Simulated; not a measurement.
# TaO3: a line through an energy map, part 2 of 2

How does the energy of TaO3 (Pm-3m, No. 221; 4 atoms in the cell) vary with strain +e along z and -e/2 along x and y, at amplitude of mode 4 (144 cm⁻¹) = −0.292 Å?

DFT PBE, scalar-relativistic, plane waves, PAW.

## 10. Grid point (−0.292 Å, 7.00 %)

File input.yaml:

```yaml
crystal:
  lattice:
    - [3.8177076137, 0.0, 0.0]
    - [0.0, 3.8177076137, 0.0]
    - [0.0, 0.0, 4.2331058515]
  atoms:
    - { symbol: Ta, position: [0.5167403553, 0.5, 0.5] }
    - { symbol: O, position: [-0.0417151895, 0.5, 0.5], spin: 0.35 }
    - { symbol: O, position: [0.4261913094, 0.5, 0.0], spin: 0.35 }
    - { symbol: O, position: [0.4261913094, 0.0, 0.5], spin: 0.35 }
basis:
  ecutwfc: 520.0
kpoints:
  mp_grid: { grid: [10, 10, 10] }
hamiltonian:
  xc: pbe
scf:
  occupations: { method: gaussian, width: 0.15 }
output:
  forces: true
  stress: true
  eigenvalues: true
  populations: true
  write_density: true
  write_potential: true
  elf: true
  volumetric_format: npy
magnetization:
  spin_polarized: true
```

Launch:

```sh
$ dft run input.yaml --threads 4 --pin off --max-ram 8192MiB --backend cpu --events-out ev --progress --plain --runs-dir out
```

Output:

```text
[... 44 lines left out ...]
SCF 1 converged in 15 iterations: F = -11635.115650 eV  dr2 = 1.06e-9
SCF converged after 15 iterations
Magnetization: 0.9522 μB (15.9761 up, 15.0239 down)
Absolute magnetization: 1.1036 μB (∫|ρ↑−ρ↓|, with the PAW one-centre terms)
Spin contamination: 0.0082 ħ² per cell (⟨S²⟩ above its minimum at these occupations)
Per-site moments (μB) at R_I (Å): [(-0.01953212160485887, 0.6953461467166743), (0.0891050492009596, 0.6953461467166743), (0.5913094397290403, 0.884646399105804), (0.23039413824493718, 0.8002100546790241)]
Free energy (F): -11635.115650 eV
Harris-Foulkes:  -11635.115650 eV  (|F-HF|=5.44e-10)
Internal energy: -11635.087074 eV  (E = F + TS)
E sigma→0 (E₀):  -11635.101362 eV
Entropy (-TS):   -0.028577 eV (-7.144 meV/atom)
Fermi energy:    4.195165 eV
--- Per-component energies (eV) ---
  E_band       = -343.107210
  E_kinetic    = 885.230208
  E_local      = -2593.961196  (includes V_loc(G=0)·N_el)
  E_nonlocal   = 161.308747
  E_hartree    = 953.457486
  E_xc         = -436.291718
  E_vxc        = -481.476953  (∫ρ·V_xc dr)
  E_paw        = -8871.740085  (= ΣΔE_a)
  E_vpaw       = -221.124555  (= ΣTr[D̂ρ^β])
  E_aug_tail   = 0.002253  (compensation charges beyond the density's cutoff)
  E_ewald      = -1733.092769
  E_smearing   = -0.028577  (= −TS)
  E_closure    = -0.000000  (closes the sum)
  Σ components = -11635.115650   (vs F -11635.115650, Δ=0.00e0)
--- Forces (eV/Å), atoms counted from 1 ---
  atom   1  Ta    -6.38925716     0.00000000     0.00000000
  atom   2  O      5.22660927     0.00000000     0.00000000
  atom   3  O      0.87359032     0.00000000     0.00000000
  atom   4  O      0.28908017     0.00000000     0.00000000
  max |Σ_I F_I| component: 2.26e-5 eV/Å
--- Stress (GPa, compression-positive) ---
       37.347249       0.000000       0.000000
        0.000000       8.960441       0.000000
        0.000000       0.000000     -16.687827
  P = ⅓ Tr σ = 9.8733 GPa (98.733 kbar)
--- Band table (eV; the first three rows and the last of 432) ---
  k-point 0 ↑: bands = ["-62.5554", "-29.5371", "-29.1422", "-29.0726", "-13.4990", "-12.7175", "-12.4844", "1.3523", "1.7098", "2.2294", "2.2963", "2.3125", "2.9973", "3.1263", "3.2608", "3.3464", "7.3709", "8.7075", "9.4448", "9.7808", "11.7347"]
  k-point 1 ↑: bands = ["-62.5554", "-29.5370", "-29.1421", "-29.0766", "-13.4840", "-12.7162", "-12.4535", "1.2266", "1.7190", "2.1861", "2.2907", "2.2965", "2.9151", "3.0248", "3.2031", "3.4313", "7.5048", "8.5735", "9.4481", "10.1528", "11.9009"]
  k-point 2 ↑: bands = ["-62.5554", "-29.5366", "-29.1417", "-29.0872", "-13.4479", "-12.7132", "-12.3668", "0.8754", "1.7481", "2.0566", "2.2942", "2.2952", "2.7128", "2.8598", "3.1398", "3.4375", "7.8435", "8.5780", "9.4565", "10.8201", "12.3058"]
  k-point 215 ↓: bands = ["-62.5844", "-29.6969", "-29.3204", "-29.1527", "-11.3070", "-11.2340", "-11.0162", "-1.2831", "-0.8202", "-0.0983", "0.3468", "0.4766", "0.8535", "4.5474", "4.5716", "4.9766", "10.5541", "11.4315", "11.9471", "14.1482", "14.2335"]
--- Löwdin populations: 4 sites ---
  site symbol       q [e]    m [muB]
     0     Ta     11.2537    -0.1061
     1      O      6.5126     0.1092
     2      O      6.5231     0.6861
     3      O      6.5748     0.2686
  spilling = 0.004380 (of n_electrons = 31.000000)
```

It took 43 s on 4 threads of Arm Neoverse V1, shared host; peak memory 0.93 GiB.

Site by site:

| atom | moment in the atom's sphere (μB) | Löwdin electrons |
| --- | --- | --- |
| Ta1 | -0.02 | 11.25 |
| O2 | 0.09 | 6.51 |
| O3 | 0.59 | 6.52 |
| O4 | 0.23 | 6.57 |

Density in a lattice plane of the grid's cell (edges 3.82 and 4.23 Å, at 0.500 of the third edge), which holds Ta and O.

Values in e/Å³, 12 rows by 10 columns:
```
0.02 0.07 0.36 1.93 4.95 3.76 0.93 0.19 0.05 0.02
0.05 0.07 0.19 0.64 1.38 1.15 0.46 0.15 0.07 0.05
0.20 0.14 0.13 0.26 0.53 0.67 0.43 0.20 0.18 0.22
1.08 0.50 0.22 0.35 1.40 2.44 1.85 0.63 0.60 1.08
4.47 1.61 0.47 0.99 3.70 4.43 4.25 1.84 1.63 4.29
7.36 2.78 0.65 1.55 4.65 3.14 4.47 2.63 2.55 7.18
4.47 1.61 0.47 0.99 3.70 4.43 4.25 1.84 1.63 4.29
1.08 0.50 0.22 0.35 1.40 2.44 1.85 0.63 0.60 1.08
0.20 0.14 0.13 0.26 0.53 0.67 0.43 0.20 0.18 0.22
0.05 0.07 0.19 0.64 1.38 1.15 0.46 0.15 0.07 0.05
0.02 0.07 0.36 1.93 4.95 3.76 0.93 0.19 0.05 0.02
0.02 0.08 0.49 3.33 7.54 6.09 1.36 0.23 0.05 0.02
```
Columns run along the first of these edges and rows up along the second, over one cell in 10 and 12 even steps from the bottom left corner. Atoms in the plane (fractional): Ta at (0.52, 0.50), O at (0.96, 0.50), O at (0.43, 0.00).

ELF in the same plane.

Ten even steps from ' ' (0.00) to '@' (0.85):
```
    ::++%%@@@@@@%%****%%@@@@@@##==::        
    ..--**%%@@@@@@@@@@@@@@@@%%**--..        
      ..--**%%@@@@@@@@@@%%##**--::..        
....    ..--++**####****++==::........::::::
++--::..  ....::::----::::::......::--++**++
%%##++--..    ..::--==++++==--....--**%%%%%%
@@@@%%**--....--++####%%%%%%**==::==##@@@@@@
%%@@@@%%==::::++%%%%##**##%%##++--++%%@@%%%%
**@@@@@@++::--##@@##==..::++##**==++%%%%**++
==%%@@@@**::==##@@##::    --**++==++%%##==::
**@@@@@@++::--##@@##==..::++##**==++%%%%**++
%%@@@@%%==::::++%%%%##**##%%##++--++%%@@%%%%
@@@@%%**--....--++####%%%%%%**==::==##@@@@@@
%%##++--..    ..::--==++++==--....--**%%%%%%
++--::..  ....::::----::::::......::--++**++
....    ..--++**####****++==::........::::::
      ..--**%%@@@@@@@@@@%%##**--::..        
    ..--**%%@@@@@@@@@@@@@@@@%%**--..        
    ::++%%@@@@@@%%****%%@@@@@@##==::        
    --**%%@@@@@@**----**@@@@@@##++::..      
```
Columns run along the first of these edges and rows up along the second, over one cell in 22 and 20 even steps from the bottom left corner. Atoms in the plane (fractional): Ta at (0.52, 0.50), O at (0.96, 0.50), O at (0.43, 0.00).

Both are smooth fields of the valence electrons: close to the nuclei they are not physical.

Spin density (up less down) in a lattice plane of the grid's cell (edges 3.82 and 4.23 Å, at 0.500 of the third edge), which holds Ta and O.

Ten even steps from ' ' (-0.01 e/Å³) to '@' (0.83 e/Å³):
```
            ..--========::..                
              ....    ....                  
                                            
                                            
                                            
                                            
                                            
..                                      ....
..                                      ..::
..                                      ....
..                                      ..::
..                                      ....
                                            
                                            
                                            
                                            
                                            
              ....    ....                  
            ..--========::..                
          ..::++%%@@@@##==..                
```
Columns run along the first of these edges and rows up along the second, over one cell in 22 and 20 even steps from the bottom left corner. Atoms in the plane (fractional): Ta at (0.52, 0.50), O at (0.96, 0.50), O at (0.43, 0.00).

Outside the cores ELF peaks at 0.87 in the shell around O, 0.5 Å from O; 0.86 beside O, off the lines to its neighbours, 0.7 Å from O.

Energy on the map's scale: 1.06 eV.

## 11. Results

This closing draws on all 2 parts.

```
strain +e along z and -e/2 along x and y (%)  step  energy (eV)  slope (eV per %)  pressure (GPa)  magnetic moment (μB per cell)  absolute magnetic moment (μB per cell)
                                       −7.00     3         0.63             −0.12             5.0                          0.950                                   1.112
                                       −4.67     6         0.42             −0.06             3.2                          0.940                                   1.105
                                       −2.33     7         0.35             −0.01             2.4                          0.945                                   1.115
                                        0.00     8         0.38              0.04             2.8                          0.963                                   1.136
                                        2.33     –         0.52              0.08             4.2                          0.975                                   1.147
                                        4.67     9         0.75              0.12             6.6                          0.969                                   1.133
                                        7.00    10         1.06              0.15             9.9                          0.952                                   1.104
```

Energies count from the relaxed high-symmetry cell. Rows without a step come from runs not printed here or follow by symmetry. Slopes come from the forces (and the stress, where the cell changes), not from differences of energies.

| run | outcome |
| --- | --- |
| step 4, run with mixing.algorithm broyden, mixing.beta 0.95, mixing.ndim 1, preconditioner none (against step 3) | converged, 51 SCF cycles |

In words: Along the line the energy is lowest at −2.33 %, 0.35 eV from the zero. Energies and slopes round the minimum, fitted together, put the minimum at −1.950 %, with a curvature of about 0.02 eV per %². The well is lopsided: two grid steps out, the energy rises by 0.29 eV towards smaller values and 0.17 eV towards larger ones. The highest point computed, at 7.00 %, lies 0.71 eV above the lowest. This is one cut through a surface in two coordinates; the map's lowest point lies off it. A rigid map gives upper bounds: relaxing the other coordinates can only lower a point. The runs treat Ta without spin-orbit coupling.
